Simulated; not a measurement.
# Ba: a listed cell, distorted in several ways

A set of self-consistent runs on Ba under swapped elements, distortions that keep the symmetry, other functionals, to map its energy surface near the listed cell.

Computed with an electronic-structure code (DFT r2SCAN, scalar-relativistic, plane waves, PAW, unless a step's input says otherwise).

3 further runs of the same task are left out: 2 that didn't finish, 1 set aside as unsound or not needed.

## Step 1: Starting point

It takes space group P6/mmm (No. 191, hexagonal). Conventional cell: a = 6.996 Å, b = 6.996 Å, c = 3.909 Å, α = 90.00°, β = 90.00°, γ = 120.00°. Ba (site symmetry -6m2) is surrounded by 5 Ba at 3.91 to 4.04 Å.

As a file:

```cif
data_structure
_symmetry_space_group_name_H-M 'P 1'
_symmetry_Int_Tables_number 1
_cell_length_a 6.9961
_cell_length_b 6.9961
_cell_length_c 3.9094
_cell_angle_alpha 90.000
_cell_angle_beta 90.000
_cell_angle_gamma 120.000
_cell_volume 165.71
loop_
_atom_site_label
_atom_site_type_symbol
_atom_site_fract_x
_atom_site_fract_y
_atom_site_fract_z
_atom_site_occupancy
Ba1 Ba 0.33333 0.66667 0.50000 1
Ba2 Ba 0.66667 0.33333 0.50000 1
```

The structure comes from the Materials Project (structure only).

## Step 2: One element swapped, cell strained: Ba → Be, first probe

What differs from the listed cell: Be takes all sites of Ba, and lengths are scaled by 0.668 as a first guess of the size; strain xx, yy, zz, yz, xz, xy = +0.9, +0.9, +0.9, +0.0, +0.0, +0.0 %.

input.yaml

```yaml
crystal:
  lattice:
    - [4.7165521406, 0.0, 0.0]
    - [-2.3582760703, 4.084653972, 0.0]
    - [0.0, 0.0, 2.6356034502]
  atoms:
    - { symbol: Be, position: [0.33333333, 0.66666667, 0.5] }
    - { symbol: Be, position: [0.66666667, 0.33333333, 0.5] }
basis:
  ecutwfc: 500
kpoints:
  mp_grid: { grid: [6, 6, 6] }
hamiltonian:
  xc: r2scan
scf:
  occupations: { method: gaussian, width: 0.1 }
output:
  forces: true
  stress: true
  eigenvalues: true
```

On the command line:

```sh
$ dft run input.yaml --threads 1 --pin off --max-ram 2560MiB --backend cpu --events-out ev --progress --plain --runs-dir out
```

The log of the run, shortened:

```text
Warning: RAYON_NUM_THREADS=1 ignored (pool sized by the plan → 1); use --threads N
[...]
Pseudopotentials: kind: paw
Pseudopotential: Be, paw, valence charge 2, recommended cutoff 500 eV (meta_gga), Be.paw
Functional definition: r2SCAN
[...]
Crystal: 2 atoms, lattice volume = 50.776 Å³
Basis set: ecut = 500 eV, 1287 PW (Γ), exchange–correlation on 144×144×80 points (64 copies of the dense FFT grid, shifted against one another)
Bands: 6, of which v1, the nominal top of the filled ones, is band 2 counted from 1 (1 counted from 0)
Symmetry: 24 space group operations
Space group: P6/mmm (ITA 191), of the structure as read, at distance tolerance 3.7e-5 Å
k-points: 28 of 216
[...]
SCF iter   1: F=—  HF=-182.654999 eV  |F-HF|=—  |Δ(HF+E_count)|=         —  Δρ=2.86e-3  dr2=4.99e-3  dr2_τ=7.70e-3  ethr=1.77e-3  ⟨swp⟩=5.2  Hψ=1603  notcnv=0
[...]
SCF iter   6: F=-182.662772 eV  HF=-182.662772 eV  |F-HF|=4.03e-10  |Δ(HF+E_count)|=   2.68e-8  Δρ=1.70e-6  dr2=2.87e-9  dr2_τ=1.33e-11  ethr=5.15e-10  ⟨swp⟩=2.6  Hψ=600  notcnv=0
[...]
SCF converged after 6 iterations
Free energy (F): -182.662772 eV
[...]
E sigma→0 (E₀):  -182.661083 eV
Entropy (-TS):   -0.003378 eV (-1.689 meV/atom)
Fermi energy:    -0.140453 eV
[...]
--- Forces (eV/Å), atoms counted from 1 ---
  atom   1  Be     0.00000000    -0.00000000     0.00000000
  atom   2  Be     0.00000000     0.00000000     0.00000000
[...]
--- Stress (GPa, compression-positive) ---
       -9.891293       0.000000       0.000000
       -0.000000      -9.891293       0.000000
        0.000000       0.000000     -19.063183
  P = ⅓ Tr σ = -12.9486 GPa (-129.486 kbar)
--- Band table (eV; the first three rows and the last of 28) ---
  k-point 0: bands = ["-6.0436", "0.6435", "0.6435", "1.6900", "4.0462", "4.0462"]
[...]
```

Run time: 3.7 s. Hardware: 1 thread of an x86-64 CPU, shared host; peak memory 0.4 GiB.

## Step 3: One element swapped, cell strained: Ba → Be

input.yaml: that of step 2 with these lines changed.

```diff
@@ -11,3 +11,3 @@
 kpoints:
-  mp_grid: { grid: [6, 6, 6] }
+  mp_grid: { grid: [12, 12, 16] }
 hamiltonian:
```

On the command line:

```sh
$ dft run input.yaml --threads 1 --pin off --max-ram 2560MiB --backend cpu --events-out ev --progress --plain --runs-dir out
```

The log of the run, shortened:

```text
Warning: RAYON_NUM_THREADS=1 ignored (pool sized by the plan → 1); use --threads N
[...]
Pseudopotentials: kind: paw
Pseudopotential: Be, paw, valence charge 2, recommended cutoff 500 eV (meta_gga), Be.paw
Functional definition: r2SCAN
[...]
Crystal: 2 atoms, lattice volume = 50.776 Å³
Basis set: ecut = 500 eV, 1287 PW (Γ), exchange–correlation on 144×144×80 points (64 copies of the dense FFT grid, shifted against one another)
Bands: 6, of which v1, the nominal top of the filled ones, is band 2 counted from 1 (1 counted from 0)
Symmetry: 24 space group operations
Space group: P6/mmm (ITA 191), of the structure as read, at distance tolerance 3.7e-5 Å
k-points: 171 of 2304
[...]
SCF iter   1: F=—  HF=-182.675821 eV  |F-HF|=—  |Δ(HF+E_count)|=         —  Δρ=2.36e-3  dr2=2.98e-3  dr2_τ=7.64e-3  ethr=1.77e-3  ⟨swp⟩=5.1  Hψ=9826  notcnv=0
[...]
SCF iter   6: F=-182.683321 eV  HF=-182.683321 eV  |F-HF|=8.19e-9  |Δ(HF+E_count)|=  8.68e-10  Δρ=5.70e-6  dr2=2.64e-8  dr2_τ=1.30e-10  ethr=2.50e-9  ⟨swp⟩=5.4  Hψ=5344  notcnv=0
[...]
SCF converged after 6 iterations
Free energy (F): -182.683321 eV
[...]
E sigma→0 (E₀):  -182.680718 eV
Entropy (-TS):   -0.005206 eV (-2.603 meV/atom)
Fermi energy:    0.012488 eV
[...]
--- Forces (eV/Å), atoms counted from 1 ---
  atom   1  Be    -0.00000000    -0.00000000     0.00000000
  atom   2  Be     0.00000000     0.00000000     0.00000000
[...]
--- Stress (GPa, compression-positive) ---
       -9.563622      -0.000000       0.000000
       -0.000000      -9.563622       0.000000
        0.000000       0.000000     -19.530970
  P = ⅓ Tr σ = -12.8861 GPa (-128.861 kbar)
--- Band table (eV; the first three rows and the last of 171) ---
  k-point 0: bands = ["-6.0453", "0.6410", "0.6410", "1.6844", "4.0446", "4.0446"]
[...]
```

Wall time 14 s (1 thread of an x86-64 CPU, shared host); peak memory 0.49 GiB.

## Step 4: A change within the space group

Against the listed cell: strain xx, yy, zz, yz, xz, xy = -0.4, -0.4, -1.9, +0.0, +0.0, +0.0 %.

input.yaml

```yaml
crystal:
  lattice:
    - [6.9710211534, 0.0, 0.0]
    - [-3.4855105767, 6.0370814091, 0.0]
    - [0.0, 0.0, 3.8367570178]
  atoms:
    - { symbol: Ba, position: [0.33333333, 0.66666667, 0.5] }
    - { symbol: Ba, position: [0.66666667, 0.33333333, 0.5] }
basis:
  ecutwfc: 500
kpoints:
  mp_grid: { grid: [9, 9, 12] }
hamiltonian:
  xc: r2scan
scf:
  occupations: { method: gaussian, width: 0.1 }
output:
  forces: true
  stress: true
  eigenvalues: true
  populations: true
```

On the command line:

```sh
$ dft run input.yaml --threads 1 --pin off --max-ram 2560MiB --backend cpu --events-out ev --progress --plain --runs-dir out
```

The log of the run, shortened:

```text
Warning: RAYON_NUM_THREADS=1 ignored (pool sized by the plan → 1); use --threads N
[...]
Pseudopotentials: kind: paw
Pseudopotential: Ba, paw, valence charge 10, recommended cutoff 500 eV (meta_gga), Ba.paw
Functional definition: r2SCAN
[...]
Crystal: 2 atoms, lattice volume = 161.468 Å³
Basis set: ecut = 500 eV, 4111 PW (Γ), exchange–correlation on 216×216×120 points (64 copies of the dense FFT grid, shifted against one another)
Bands: 14, of which v1, the nominal top of the filled ones, is band 10 counted from 1 (9 counted from 0)
Symmetry: 24 space group operations
Space group: P6/mmm (ITA 191), of the structure as read, at distance tolerance 5.4e-5 Å
k-points: 84 of 972
[...]
SCF iter   1: F=—  HF=-11927.317680 eV  |F-HF|=—  |Δ(HF+E_count)|=         —  Δρ=3.59e-3  dr2=3.61e-2  dr2_τ=2.85e-3  ethr=1.77e-3  ⟨swp⟩=6.7  Hψ=8005  notcnv=0
[...]
SCF iter   8: F=-11927.432665 eV  HF=-11927.432665 eV  |F-HF|=4.95e-9  |Δ(HF+E_count)|=   1.51e-7  Δρ=2.33e-6  dr2=4.25e-8  dr2_τ=1.62e-10  ethr=5.00e-10  ⟨swp⟩=6.7  Hψ=5995  notcnv=0
[...]
SCF converged after 8 iterations
Free energy (F): -11927.432665 eV
[...]
E sigma→0 (E₀):  -11927.418360 eV
Entropy (-TS):   -0.028611 eV (-14.305 meV/atom)
Fermi energy:    3.965770 eV
[...]
--- Forces (eV/Å), atoms counted from 1 ---
  atom   1  Ba     0.00000000     0.00000000     0.00000000
  atom   2  Ba     0.00000000     0.00000000     0.00000000
[...]
--- Stress (GPa, compression-positive) ---
        0.109712       0.000000       0.000000
        0.000000       0.109712       0.000000
        0.000000       0.000000       0.075086
  P = ⅓ Tr σ = 0.0982 GPa (0.982 kbar)
--- Band table (eV; the first three rows and the last of 84) ---
  k-point 0: bands = ["-26.3535", "-26.2778", "-11.3634", "-11.3634", "-10.9569", "-10.9569", "-10.6416", "-10.5568", "1.6998", "4.3136", "4.5324", "4.7895", "4.7895", "5.0814"]
[...]
--- Löwdin populations: 2 sites ---
  site symbol       q [e]
     0     Ba      9.0105
     1     Ba      9.0105
  spilling = 0.098954 (of n_electrons = 20.000000)
```

It took 53 s on 1 thread of an x86-64 CPU, shared host; peak memory 0.89 GiB.

By site:

| atom | Löwdin electrons |
| --- | --- |
| Ba1 | 9.01 |
| Ba2 | 9.01 |

The Löwdin counts miss 1.98 of the 20 electrons, which the atomic orbitals do not span, so they are no charges.

## Step 5: One element swapped, cell strained: Ba → Ca, first probe

The change: Ca takes all sites of Ba, and lengths are scaled by 0.891 as a first guess of the size; strain xx, yy, zz, yz, xz, xy = +0.1, +0.1, +1.6, +0.0, +0.0, +0.0 %.

input.yaml

```yaml
crystal:
  lattice:
    - [6.2426773358, 0.0, 0.0]
    - [-3.121338668, 5.4063171604, 0.0]
    - [0.0, 0.0, 3.5406588958]
  atoms:
    - { symbol: Ca, position: [0.33333333, 0.66666667, 0.5] }
    - { symbol: Ca, position: [0.66666667, 0.33333333, 0.5] }
basis:
  ecutwfc: 500
kpoints:
  mp_grid: { grid: [3, 3, 6] }
hamiltonian:
  xc: r2scan
scf:
  occupations: { method: gaussian, width: 0.1 }
output:
  forces: true
  stress: true
  eigenvalues: true
```

On the command line:

```sh
$ dft run input.yaml --threads 1 --pin off --max-ram 2560MiB --backend cpu --events-out ev --progress --plain --runs-dir out
```

The log of the run, shortened:

```text
[...]
SCF converged after 6 iterations
Free energy (F): -3641.711272 eV
[...]
E sigma→0 (E₀):  -3641.706763 eV
Entropy (-TS):   -0.009019 eV (-4.510 meV/atom)
Fermi energy:    2.814117 eV
[...]
--- Forces (eV/Å), atoms counted from 1 ---
  atom   1  Ca     0.00000000    -0.00000000     0.00000000
  atom   2  Ca    -0.00000000     0.00000000     0.00000000
[...]
--- Stress (GPa, compression-positive) ---
        0.328818       0.000000       0.000000
       -0.000000       0.328818       0.000000
        0.000000       0.000000       1.245276
  P = ⅓ Tr σ = 0.6343 GPa (6.343 kbar)
--- Band table (eV; the first three rows and the last of 12) ---
  k-point 0: bands = ["-41.7173", "-41.6971", "-21.8835", "-21.8835", "-21.7716", "-21.7716", "-21.6570", "-21.6360", "-0.8367", "3.2697", "3.2697", "3.2794", "3.7059", "3.7168"]
[...]
```

Run time: 7.4 s. Hardware: 1 thread of an x86-64 CPU, shared host; peak memory 0.59 GiB.

[end of part 1 of 2]
